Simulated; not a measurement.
# Cr2CdS4 (Fd-3m): relaxation of cell and ions, by script

What cell does Cr2CdS4 (Fd-3m) relax to? Wanted for Cr2CdS4 (Fd-3m): a relaxation of cell and ions.

Computed with an electronic-structure code, driven from Python. Level of theory: DFT PBEsol, plane waves, PAW.

## 1. The structure

The structure is cubic, space group Fd-3m (No. 227). The conventional cell has a = 10.217 Å, b = 10.217 Å, c = 10.217 Å, α = 90.00°, β = 90.00°, γ = 90.00°. Around Cr (site symmetry -3m) lie 6 S at 2.42 Å. Cd (site symmetry -43m) is surrounded by 4 S at 2.47 Å. S (site symmetry 3m) is surrounded by 3 Cr at 2.42 Å and 1 Cd at 2.47 Å.

No structure file is read: the coordinates are typed or built in the script.

## 2. The code

Input file run_vcrelax.py:

```python
"""Variable-cell relaxation of Cr2CdS4."""

import logging
import sys

import dft
from ase.data import atomic_numbers
import numpy as np
import spglib

logging.basicConfig(stream=sys.stdout, format="%(levelname)s %(message)s")
log = logging.getLogger("cr2cds4")
log.setLevel(logging.INFO)

def edges_and_angles(cell):
    cell = np.asarray(cell)
    a, b, c = np.linalg.norm(cell, axis=1)
    cosines = cell[1] @ cell[2] / (b * c), cell[0] @ cell[2] / (a * c), cell[0] @ cell[1] / (a * b)
    return (a, b, c, *np.degrees(np.arccos(cosines)))


def main() -> None:
    vectors = np.array([
        [0.0, 5.1087, 5.1087],
        [5.1087, 0.0, 5.1087],
        [5.1087, 5.1087, 0.0],
    ])
    crystal = (
        dft.Lattice.of(vectors)
        .atom("Cr", (0.625, 0.625, 0.625))
        .atom("Cr", (0.125, 0.625, 0.625))
        .atom("Cr", (0.625, 0.625, 0.125))
        .atom("Cr", (0.625, 0.125, 0.625))
        .atom("Cd", (0.0, 0.0, 0.0))
        .atom("Cd", (0.25, 0.25, 0.25))
        .atom("S", (0.3893, 0.3893, 0.3893))
        .atom("S", (0.4179, 0.8607, 0.8607))
        .atom("S", (0.3893, 0.3893, 0.8321))
        .atom("S", (0.8607, 0.4179, 0.8607))
        .atom("S", (0.8321, 0.3893, 0.3893))
        .atom("S", (0.8607, 0.8607, 0.8607))
        .atom("S", (0.3893, 0.8321, 0.3893))
        .atom("S", (0.8607, 0.8607, 0.4179))
        .moments(Cr=2.1)
    )

    # edges free, angles fixed
    setup = (
        crystal.calculation()
        .functional("pbesol")
        .pseudopotentials("paw")
        .kpoints(spacing=0.27)
        .occupations("Fermi-Dirac", width=0.1)
        .spin(dft.SpinTreatment.COLLINEAR)
        .relax(force_tolerance=0.005, fix_cell=["angles"])
    )
    steps = []


    def collect(event):
        if event["event"] == "relax_step":
            steps.append(event["data"])


    outcome = setup.session().plan().execute(on_event=collect)
    summary = outcome.report
    for s in steps:
        flag = "" if s["accepted"] else "  (rejected)"
        log.info("step %2d  E = %.5f eV  largest force component = %.4f eV/A%s" % (s["step"], s["lagrangian_ev"], s["allowed_force_max_ev_ang"], flag))

    first, last = steps[0], steps[-1]
    symbols = [site.symbol for site in outcome.lattice.sites]
    log.info(f"energy gained {first['lagrangian_ev'] - last['lagrangian_ev']:.4f} eV in {len(steps) - 1} steps")
    for label, vectors in (("before", first["cell_ang"]), ("after", outcome.lattice.cell_ang)):
        print(label, "a b c (A) {:.4f} {:.4f} {:.4f}  angles {:.2f} {:.2f} {:.2f}".format(*edges_and_angles(vectors)), f" V = {abs(np.linalg.det(vectors)):.3f} A^3")
    print("final stress xx yy zz (GPa, compression positive):", np.round(np.diag(summary["stress_gpa"]), 3) + 0.0)

    log.info("relaxed fractional positions")
    for site in outcome.lattice.sites:
        print(f"  {site.symbol:2s}", " ".join(f"{v % 1:8.5f}" for v in np.round(site.position_frac, 5)))

    change = np.array(last["positions_ang"]) @ np.linalg.inv(last["cell_ang"]) - np.array(first["positions_ang"]) @ np.linalg.inv(first["cell_ang"])
    moved = np.linalg.norm(change @ np.array(last["cell_ang"]), axis=1)
    print("displacement within the cell, strain taken out (A):", " ".join(f"{s}:{d:.3f}" for s, d in zip(symbols, moved)))

    log.info("atom   start x y z (A)              end x y z (A)")
    for symbol, a, b in zip(symbols, first["positions_ang"], last["positions_ang"]):
        print(f"{symbol:3s}", " ".join(f"{v:8.4f}" for v in a), "  ", " ".join(f"{v:8.4f}" for v in b))

    fractions = [site.position_frac for site in outcome.lattice.sites]
    numbers = [atomic_numbers[s] for s in symbols]
    for tolerance in (1e-3, 1e-2, 1e-1):
        print(f"space group at {tolerance} A:", spglib.get_spacegroup((outcome.lattice.cell_ang, fractions, numbers), symprec=tolerance))

    energy = summary["free_energy_ev"]
    log.info("Cr2CdS4: {:.6f} eV = {:.6f} Ry = {:.6f} Ha".format(energy, energy / 13.605693, energy / 27.211386))
    log.info("Fermi level {:.4f} eV, {} k-points, {} symmetry operations".format(summary["fermi_energy_ev"], summary["n_kpoints"], summary["n_symmetry_ops"]))

    used = summary["setup"]
    print("cutoffs (eV):", used["ecut_ev"], used["ecutrho_ev"], " FFT grid:", used["fft_dense"])
    log.info("cell volume {:.3f} A^3, {} symmetry operations".format(used["cell_volume_ang3"], used["n_sym_ops"]))


if __name__ == "__main__":
    main()
```

## 3. The calls as engine input

The engine receives this input:

```yaml
crystal:
  lattice:
    - [0.0, 5.1087, 5.1087]
    - [5.1087, 0.0, 5.1087]
    - [5.1087, 5.1087, 0.0]
  atoms:
    - { symbol: Cr, position: [0.625, 0.625, 0.625] }
    - { symbol: Cr, position: [0.125, 0.625, 0.625] }
    - { symbol: Cr, position: [0.625, 0.625, 0.125] }
    - { symbol: Cr, position: [0.625, 0.125, 0.625] }
    - { symbol: Cd, position: [0.0, 0.0, 0.0] }
    - { symbol: Cd, position: [0.25, 0.25, 0.25] }
    - { symbol: S, position: [0.3893, 0.3893, 0.3893] }
    - { symbol: S, position: [0.4179, 0.8607, 0.8607] }
    - { symbol: S, position: [0.3893, 0.3893, 0.8321] }
    - { symbol: S, position: [0.8607, 0.4179, 0.8607] }
    - { symbol: S, position: [0.8321, 0.3893, 0.3893] }
    - { symbol: S, position: [0.8607, 0.8607, 0.8607] }
    - { symbol: S, position: [0.3893, 0.8321, 0.3893] }
    - { symbol: S, position: [0.8607, 0.8607, 0.4179] }
kpoints:
  mp_grid:
    kspacing: 0.27
hamiltonian:
  xc: pbesol
  pseudopotentials:
    kind: paw
magnetization:
  spin_polarized: true
  per_species:
    Cr: 2.1
scf:
  occupations:
    method: fermi_dirac
    width: 0.1
relax:
  f_tol: 0.005
  cell:
    fix: [angles]
```

## 4. Running it

Run with:

```sh
$ python run_vcrelax.py
```

Standard output:

```text
DeckWarning: basis.ecutwfc = 420 eV, auto-derived from the records' recommended cutoffs: set by Cr (normal level)
DeckWarning: crystal.symmetry: narrowed to the stabiliser of the fixed cell quantities (relax.cell.fix) — unitary ops 48 → 12. The narrowing is safe, since a smaller group never makes results wrong: the run goes on under it, on as many k-points as the [...]
INFO step  1  E = -36853.78190 eV  largest force component = 0.3117 eV/A
INFO step  2  E = -36853.88037 eV  largest force component = 0.0011 eV/A
INFO step  3  E = -36853.88351 eV  largest force component = 0.0053 eV/A
INFO step  4  E = -36853.88358 eV  largest force component = 0.0001 eV/A
INFO step  5  E = -36853.88253 eV  largest force component = 0.0000 eV/A
INFO energy gained 0.1006 eV in 4 steps
before a b c (A) 7.2248 7.2248 7.2248  angles 60.00 60.00 60.00  V = 266.662 A^3
after a b c (A) 7.1767 7.1767 7.1767  angles 60.00 60.00 60.00  V = 261.371 A^3
final stress xx yy zz (GPa, compression positive): [-0.002 -0.002 -0.002]
INFO relaxed fractional positions
  Cr  0.62500  0.62500  0.62500
  Cr  0.12500  0.62500  0.62500
  Cr  0.62500  0.62500  0.12500
  Cr  0.62500  0.12500  0.62500
  Cd  0.00000  0.00000  0.00000
  Cd  0.25000  0.25000  0.25000
  S   0.39092  0.39092  0.39092
  S   0.42276  0.85908  0.85908
  S   0.39092  0.39092  0.82724
  S   0.85908  0.42276  0.85908
  S   0.82724  0.39092  0.39092
  S   0.85908  0.85908  0.85908
  S   0.39092  0.82724  0.39092
  S   0.85908  0.85908  0.42276
displacement within the cell, strain taken out (A): Cr:0.000 Cr:0.000 Cr:0.000 Cr:0.000 Cd:0.000 Cd:0.000 S:0.028 S:0.028 S:0.028 S:0.028 S:0.028 S:0.028 S:0.028 S:0.028
INFO atom   start x y z (A)              end x y z (A)
Cr    6.3859   6.3859   6.3859      6.3434   6.3434   6.3434
Cr    6.3859   3.8315   3.8315      6.3434   3.8060   3.8060
Cr    3.8315   3.8315   6.3859      3.8060   3.8060   6.3434
Cr    3.8315   6.3859   3.8315      3.8060   6.3434   3.8060
Cd    0.0000   0.0000   0.0000      0.0000   0.0000   0.0000
Cd    2.5543   2.5543   2.5543      2.5373   2.5373   2.5373
S     3.9776   3.9776   3.9776      3.9676   3.9676   3.9676
S     8.7941   6.5320   6.5320      8.7191   6.5049   6.5049
S     6.2398   6.2398   3.9776      6.1818   6.1818   3.9676
S     6.5320   8.7941   6.5320      6.5049   8.7191   6.5049
S     3.9776   6.2398   6.2398      3.9676   6.1818   6.1818
S     8.7941   8.7941   8.7941      8.7191   8.7191   8.7191
S     6.2398   3.9776   6.2398      6.1818   3.9676   6.1818
S     6.5320   6.5320   8.7941      6.5049   6.5049   8.7191
space group at 0.001 A: Fd-3m (227)
space group at 0.01 A: Fd-3m (227)
space group at 0.1 A: Fd-3m (227)
INFO Cr2CdS4: -36853.882526 eV = -2708.710429 Ry = -1354.355215 Ha
INFO Fermi level 9.4016 eV, 13 k-points, 12 symmetry operations
cutoffs (eV): 420.0 1680.0  FFT grid: [48, 48, 48]
INFO cell volume 261.371 A^3, 12 symmetry operations
```

(Warnings from the package without file and line, shortened.)

Wall time 3.9 min (1 thread of Arm Neoverse V2, shared host); peak memory 1 GiB.

## 5. What the engine kept of the run

The report of the run holds:

```csv
item,value
SCF cycles in all,47
k-points solved,13
plane waves,5029
bands,92
valence electrons,144
free energy (eV),-36853.88253
Fermi level (eV),9.402
pressure (GPa; positive when compressed),0.00
```

## 6. How the relaxation went

Relaxation path:

```csv
step,E - E(step 1) (eV/cell),largest force component (eV/Å),pressure (GPa),volume (Å³)
1,0.0000,0.3117,-2.24,266.66
2,-0.0985,0.0011,-0.56,263.00
3,-0.1016,0.0053,-0.05,261.53
4,-0.1017,0.0001,0.00,261.37
5,-0.1006,0.0000,0.00,261.37
```

Step 1 is the start. Step 5 repeats the geometry before it on a plane-wave basis chosen anew for that cell, so its energy need not be comparable with the rows above.

|  | before | after | change |
| --- | --- | --- | --- |
| a (Å) | 7.225 | 7.177 | -0.7 % |
| b (Å) | 7.225 | 7.177 | -0.7 % |
| c (Å) | 7.225 | 7.177 | -0.7 % |
| volume (Å³/atom) | 19.05 | 18.67 | -2.0 % |
| shortest distance (Å) | 2.417 | 2.387 | -1.3 % |
| space group (0.01 Å) | Fd-3m | Fd-3m | same |

## 7. Results

| quantity | value |
| --- | --- |
| free energy | -36853.8825 eV (-2632.4202 eV/atom) |
| moment, net / absolute | 11.96 / 13.12 μB per cell |
| moves of the relaxation | 3 |
| energy gained (ahead of the last change of basis) | 7.3 meV/atom |
| last largest force component | 0.0000 eV/Å |
| relaxed conventional cell | a = 10.149 Å, b = 10.149 Å, c = 10.149 Å, α = 90.00°, β = 90.00°, γ = 90.00° |
| space group at the end | Fd-3m |

Over 3 moves the cell shrank by 2.0 % in volume, and the space group stayed Fd-3m. What to keep in mind:
- The zero of the levels is a convention of the potentials, so an absolute Fermi energy is no work function.
- Energies along a relaxation are free energies. Rows at an unchanged volume are solved on a plane-wave basis chosen afresh for that cell, so the energy jumps there and such rows are no steps of the walk.
- Edges and angles that the script prints are those of the cell as typed, here a primitive one.
- An opening on this mesh may only mean that it misses a point where bands touch.
- Without a Hubbard U or exact exchange, semilocal functionals often make such 3d compounds metallic or too weakly gapped.
